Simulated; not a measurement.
# The chromium atom (septet): density functionals in def2-SVP

What do functionals of several rungs give for the chromium atom (septet)?

Program: an electronic-structure code, Gaussian basis. Level of theory: def2-SVP, all electrons in the functionals, frozen cores in the correlation of double hybrids and RPA. These are calculated values, not measurements.

To be run: SPW92, PBE, BLYP, revPBE, r2SCAN, B97M-V, PBE0, B3LYP, r2SCANh, r2SCAN0, BHLYP, CAM-B3LYP, wB97X-V, wB97M-V, HSE06, B2PLYP, PBE-QIDH, RPA-PBE.

2 further runs of the same task are left out: 2 that didn't finish.

### Step 1. The atom

A free atom, in its lowest state of this spin that the program finds.

1 atom, charge 0, spin multiplicity 7.

No dispersion term is added; B97M-V, wB97X-V, wB97M-V hold VV10 nonlocal correlation. B3LYP takes the VWN-RPA correlation. HSE06 is the plane-wave form.

### Step 2. SPW92 (unrestricted)

Input file in.yaml:

```yaml
crystal:
  periodic: [false, false, false]
  atoms:
    - {symbol: Cr, position_ang: [0.000000, 0.000000, 0.000000]}
basis:
  gaussian: {orbitals: def2-SVP}
magnetization: {spin_polarized: true, initial_magnetization: 6}
hamiltonian: {xc: {name: SPW92}}
```

Run with:

```sh
dft run in.yaml --threads 1 --pin off --events-out ev --progress --plain --max-ram 2393MiB
```

Log:

```text
Functional definition: SPW92
  name "SPW92"
  cite "Dirac, Proc. Camb. Phil. Soc. 26, 376 (1930) doi:10.1017/S0305004100016108"
  cite "Slater, Phys. Rev. 81, 385 (1951) doi:10.1103/PhysRev.81.385"
  cite "Perdew & Wang, Phys. Rev. B 45, 13244 (1992) doi:10.1103/PhysRevB.45.13244"
  exchange = slater_x
  correlation = pw_c
369 factors; their error is unknown
mean field evaluation 1: about -28350.4051 eV, gradient 2.6e1 eV
mean field evaluation 2: about -28273.7614 eV, gradient 6.0e1 eV
mean field evaluation 4: about -28354.6039 eV, gradient 3.9e-1 eV
mean field evaluation 8: about -28354.5970 eV, gradient 3.9e-3 eV
mean field -28354.59700877 eV, -1042.0122206361 hartree, gradient 3.5e-6 eV, S^2 12.000053; 0 other end points of the search recorded, 0 dependent functions left out
reference -28354.59704061 eV, -1042.0122218061 hartree; 15, 9 occupied and 16, 22 virtual orbitals, 369 factors
Total energy: -28354.59704061 eV, -1042.0122218061 hartree
```

It took 0.21 s on 1 thread of Intel Xeon 6975P-C, shared host.

From the report: ⟨S²⟩ of the determinant 12.000 (pure septet: 12.00).

### Step 3. PBE (unrestricted)

Edit in.yaml of step 2 so:

```diff
@@ -7,2 +7,3 @@
 magnetization: {spin_polarized: true, initial_magnetization: 6}
-hamiltonian: {xc: {name: SPW92}}
+hamiltonian: {xc: {name: PBE}}
+output: {orbitals: {seedname: orbitals}}
```

Launched as before.

Log:

```text
Functional definition: PBE
  name "PBE"
  cite "Perdew, Burke & Ernzerhof, Phys. Rev. Lett. 77, 3865 (1996) doi:10.1103/PhysRevLett.77.3865"
  parent pbe
  parameter kappa = 0.804
  parameter beta = 0.06672455060314922
  exchange = pbe_x(kappa = kappa, mu = beta*pi^2/3)
  correlation = pbe_c(beta = beta)
369 factors; their error is unknown
mean field evaluation 1: about -28405.7270 eV, gradient 2.6e1 eV
mean field evaluation 2: about -28330.4190 eV, gradient 5.9e1 eV
mean field evaluation 4: about -28409.9321 eV, gradient 4.5e-1 eV
mean field evaluation 8: about -28409.9255 eV, gradient 2.6e-3 eV
mean field -28409.92549550 eV, -1044.0455050206 hartree, gradient 9.5e-6 eV, S^2 12.000038; 0 other end points of the search recorded, 0 dependent functions left out
reference -28409.92553654 eV, -1044.0455065288 hartree; 15, 9 occupied and 16, 22 virtual orbitals, 369 factors
Total energy: -28409.92553654 eV, -1044.0455065288 hartree
```

Run time: 0.33 s. Hardware: 1 thread of Intel Xeon 6975P-C, shared host.

From the report: ⟨S²⟩ of the determinant 12.000 (pure septet: 12.00).

### Step 4. BLYP (unrestricted)

Edit in.yaml of step 3 so:

```diff
@@ -7,3 +7,2 @@
 magnetization: {spin_polarized: true, initial_magnetization: 6}
-hamiltonian: {xc: {name: PBE}}
-output: {orbitals: {seedname: orbitals}}
+hamiltonian: {xc: {name: BLYP}}
```

The command is unchanged.

Log:

```text
Functional definition: BLYP
  name "BLYP"
  cite "Becke, Phys. Rev. A 38, 3098 (1988) doi:10.1103/PhysRevA.38.3098"
  cite "Lee, Yang & Parr, Phys. Rev. B 37, 785 (1988) doi:10.1103/PhysRevB.37.785"
  parameter beta = 0.0042
  parameter a = 0.04918
  parameter b = 0.132
  parameter c = 0.2533
  parameter d = 0.349
  exchange = b88_x(beta = beta)
  correlation = lyp_c(a = a, b = b, c = c, d = d)
369 factors; their error is unknown
mean field evaluation 1: about -28412.8174 eV, gradient 2.6e1 eV
mean field evaluation 2: about -28336.5025 eV, gradient 6.1e1 eV
mean field evaluation 4: about -28417.1002 eV, gradient 4.2e-1 eV
mean field evaluation 8: about -28417.0935 eV, gradient 4.8e-3 eV
mean field -28417.09352512 eV, -1044.3089252504 hartree, gradient 4.4e-5 eV, S^2 12.000171; 0 other end points of the search recorded, 0 dependent functions left out
reference -28417.09377147 eV, -1044.3089343036 hartree; 15, 9 occupied and 16, 22 virtual orbitals, 369 factors
Total energy: -28417.09377147 eV, -1044.3089343036 hartree
```

Wall time 0.33 s (1 thread of Intel Xeon 6975P-C, shared host).

From the report: ⟨S²⟩ of the determinant 12.000 (pure septet: 12.00).

### Step 5. revPBE (unrestricted)

Edit in.yaml of step 4 so:

```diff
@@ -7,2 +7,2 @@
 magnetization: {spin_polarized: true, initial_magnetization: 6}
-hamiltonian: {xc: {name: BLYP}}
+hamiltonian: {xc: {name: revPBE}}
```

The command is unchanged.

Log:

```text
Functional definition: revPBE
  name "revPBE"
  cite "Zhang & Yang, Phys. Rev. Lett. 80, 890 (1998) doi:10.1103/PhysRevLett.80.890"
  cite "Perdew, Burke & Ernzerhof, Phys. Rev. Lett. 77, 3865 (1996) doi:10.1103/PhysRevLett.77.3865"
  parameter kappa = 1.245
  parameter beta = 0.06672455060314922
  exchange = pbe_x(kappa = kappa, mu = beta*pi^2/3)
  correlation = pbe_c(beta = beta)
369 factors; their error is unknown
mean field evaluation 1: about -28409.4535 eV, gradient 2.6e1 eV
mean field evaluation 2: about -28334.4052 eV, gradient 5.9e1 eV
mean field evaluation 4: about -28413.6480 eV, gradient 4.0e-1 eV
mean field evaluation 8: about -28413.6413 eV, gradient 2.6e-3 eV
mean field -28413.64128064 eV, -1044.1820576056 hartree, gradient 3.7e-6 eV, S^2 12.000037; 0 other end points of the search recorded, 0 dependent functions left out
reference -28413.64133155 eV, -1044.1820594768 hartree; 15, 9 occupied and 16, 22 virtual orbitals, 369 factors
Total energy: -28413.64133155 eV, -1044.1820594768 hartree
```

Wall time 0.33 s (1 thread of Intel Xeon 6975P-C, shared host).

From the report: ⟨S²⟩ of the determinant 12.000 (pure septet: 12.00).

### Step 6. r2SCAN (unrestricted)

Edit in.yaml of step 5 so:

```diff
@@ -7,2 +7,2 @@
 magnetization: {spin_polarized: true, initial_magnetization: 6}
-hamiltonian: {xc: {name: revPBE}}
+hamiltonian: {xc: {name: r2SCAN}}
```

Launched as before.

Log:

```text
Functional definition: r2SCAN
  name "r2SCAN"
  cite "Furness, Kaplan, Ning, Perdew & Sun, J. Phys. Chem. Lett. 11, 8208 (2020) doi:10.1021/acs.jpclett.0c02405"
  cite "Furness, Kaplan, Ning, Perdew & Sun, J. Phys. Chem. Lett. 11, 9248 (2020) doi:10.1021/acs.jpclett.0c03077"
  parent r2scan
  parameter k0 = 0.174
  parameter k1 = 0.065
  parameter a1 = 4.9479
  exchange = r2scan_x(k0 = k0, k1 = k1, a1 = a1)
  correlation = r2scan_c
369 factors; their error is unknown
mean field evaluation 1: about -28412.0687 eV, gradient 2.5e1 eV
mean field evaluation 2: about -28365.6203 eV, gradient 6.0e1 eV
mean field evaluation 4: about -28415.9182 eV, gradient 1.3e0 eV
mean field evaluation 8: about -28415.9154 eV, gradient 4.9e-3 eV
mean field -28415.91535479 eV, -1044.2656282894 hartree, gradient 2.1e-6 eV, S^2 12.000003; 0 other end points of the search recorded, 0 dependent functions left out
reference -28415.91537615 eV, -1044.2656290742 hartree; 15, 9 occupied and 16, 22 virtual orbitals, 369 factors
Total energy: -28415.91537615 eV, -1044.2656290742 hartree
```

Run time: 0.75 s. Hardware: 1 thread of Intel Xeon 6975P-C, shared host.

From the report: ⟨S²⟩ of the determinant 12.000 (pure septet: 12.00).

### Step 7. B97M-V (unrestricted)

Edit in.yaml of step 6 so:

```diff
@@ -7,2 +7,2 @@
 magnetization: {spin_polarized: true, initial_magnetization: 6}
-hamiltonian: {xc: {name: r2SCAN}}
+hamiltonian: {xc: {name: B97M-V}}
```

Launched as before.

Log, shortened:

```text
Functional definition: B97M-V
  name "B97M-V"
  cite "Mardirossian & Head-Gordon, J. Chem. Phys. 142, 074111 (2015) doi:10.1063/1.4907719"
  cite "Becke, J. Chem. Phys. 107, 8554 (1997) doi:10.1063/1.475007"
  cite "Vydrov & Van Voorhis, J. Chem. Phys. 133, 244103 (2010) doi:10.1063/1.3521275"
  # Of w^i u^j: cxij and so on, Table III.
[...]
  gx(w, u) = cx00 + cx01*u + cx02*u^2 + (cx10 + cx11*u)*w
  gss(w, u) = css00 + css02*u^2 + css10*w + (css32*w^3 + css42*w^4)*u^2
  gos(w, u) = cos00 + cos01*u + cos03*u^3 + cos10*w + cos32*w^3*u^2
[...]
      + integral(e_c_pw_mod_opposite_spin*gos(b97_w_opposite, b97_u_opposite)) + vv10(b, c)
369 factors; their error is unknown
[...]
mean field -28409.96321483 eV, -1044.0468911802 hartree, gradient 1.2e-5 eV, S^2 12.000078; 0 other end points of the search recorded, 0 dependent functions left out
reference -28409.96326743 eV, -1044.0468931133 hartree; 15, 9 occupied and 16, 22 virtual orbitals, 369 factors
Total energy: -28409.96326743 eV, -1044.0468931133 hartree
```

Wall time 1.1 s (1 thread of Intel Xeon 6975P-C, shared host).

From the report: ⟨S²⟩ of the determinant 12.000 (pure septet: 12.00).

### Step 8. PBE0 (unrestricted)

Edit in.yaml of step 7 so:

```diff
@@ -7,2 +7,3 @@
 magnetization: {spin_polarized: true, initial_magnetization: 6}
-hamiltonian: {xc: {name: B97M-V}}
+hamiltonian: {xc: {name: PBE0}}
+output: {orbitals: {seedname: orbitals}}
```

Same command.

Log:

```text
Functional definition: PBE0
  name "PBE0"
  cite "Adamo & Barone, J. Chem. Phys. 110, 6158 (1999) doi:10.1063/1.478522"
  cite "Perdew, Burke & Ernzerhof, Phys. Rev. Lett. 77, 3865 (1996) doi:10.1103/PhysRevLett.77.3865"
  parent pbe
  parameter a = 0.25
  parameter kappa = 0.804
  parameter beta = 0.06672455060314922
  exchange = (1 - a)*pbe_x(kappa = kappa, mu = beta*pi^2/3) + a*exact_x
  correlation = pbe_c(beta = beta)
237 factors; integrals over basis functions are off by at most 1.2e-4 eV
mean field evaluation 1: about -28407.5471 eV, gradient 2.3e1 eV
mean field evaluation 2: about -28406.4262 eV, gradient 3.1e1 eV
mean field evaluation 4: about -28410.8553 eV, gradient 6.3e-2 eV
mean field evaluation 8: about -28410.8560 eV, gradient 1.8e-4 eV
mean field -28410.85602002 eV, -1044.0797011659 hartree, gradient 3.7e-5 eV, S^2 12.000009; 0 other end points of the search recorded, 0 dependent functions left out
reference -28410.85604981 eV, -1044.0797022606 hartree; 15, 9 occupied and 16, 22 virtual orbitals, 237 factors
Total energy: -28410.85604981 eV, -1044.0797022606 hartree
```

Run time: 0.42 s. Hardware: 1 thread of Intel Xeon 6975P-C, shared host.

From the report: ⟨S²⟩ of the determinant 12.000 (pure septet: 12.00).

### Step 9. B3LYP (unrestricted)

Edit in.yaml of step 8 so:

```diff
@@ -7,3 +7,2 @@
 magnetization: {spin_polarized: true, initial_magnetization: 6}
-hamiltonian: {xc: {name: PBE0}}
-output: {orbitals: {seedname: orbitals}}
+hamiltonian: {xc: {name: B3LYP}}
```

Same command.

Log, shortened:

```text
Functional definition: B3LYP
  name "B3LYP"
  cite "Stephens, Devlin, Chabalowski & Frisch, J. Phys. Chem. 98, 11623 (1994) doi:10.1021/j100096a001"
  cite "Becke, Phys. Rev. A 38, 3098 (1988) doi:10.1103/PhysRevA.38.3098"
  cite "Lee, Yang & Parr, Phys. Rev. B 37, 785 (1988) doi:10.1103/PhysRevB.37.785"
  cite "Vosko, Wilk & Nusair, Can. J. Phys. 58, 1200 (1980) doi:10.1139/p80-159"
[...]
237 factors; integrals over basis functions are off by at most 1.2e-4 eV
[...]
mean field -28416.87542845 eV, -1044.3009103456 hartree, gradient 3.9e-5 eV, S^2 12.000099; 0 other end points of the search recorded, 0 dependent functions left out
reference -28416.87561142 eV, -1044.3009170697 hartree; 15, 9 occupied and 16, 22 virtual orbitals, 237 factors
Total energy: -28416.87561142 eV, -1044.3009170697 hartree
```

Wall time 0.45 s (1 thread of Intel Xeon 6975P-C, shared host).

From the report: ⟨S²⟩ of the determinant 12.000 (pure septet: 12.00).

### Step 10. r2SCANh (unrestricted)

Edit in.yaml of step 9 so:

```diff
@@ -7,2 +7,2 @@
 magnetization: {spin_polarized: true, initial_magnetization: 6}
-hamiltonian: {xc: {name: B3LYP}}
+hamiltonian: {xc: {name: r2SCANh}}
```

Same command.

Log, shortened:

```text
Functional definition: r2SCANh
  name "r2SCANh"
  cite "Bursch, Neugebauer, Ehlert & Grimme, J. Chem. Phys. 156, 134105 (2022) doi:10.1063/5.0086040"
  cite "Furness, Kaplan, Ning, Perdew & Sun, J. Phys. Chem. Lett. 11, 8208 (2020) doi:10.1021/acs.jpclett.0c02405"
  cite "Furness, Kaplan, Ning, Perdew & Sun, J. Phys. Chem. Lett. 11, 9248 (2020) doi:10.1021/acs.jpclett.0c03077"
  parent r2scan
[...]
237 factors; integrals over basis functions are off by at most 1.2e-4 eV
[...]
mean field -28415.72405116 eV, -1044.2585980107 hartree, gradient 2.0e-5 eV, S^2 12.000002; 0 other end points of the search recorded, 0 dependent functions left out
reference -28415.72407104 eV, -1044.2585987413 hartree; 15, 9 occupied and 16, 22 virtual orbitals, 237 factors
Total energy: -28415.72407104 eV, -1044.2585987413 hartree
```

It took 0.84 s on 1 thread of Intel Xeon 6975P-C, shared host.

From the report: ⟨S²⟩ of the determinant 12.000 (pure septet: 12.00).

(Part 1 of 2 ends here.)
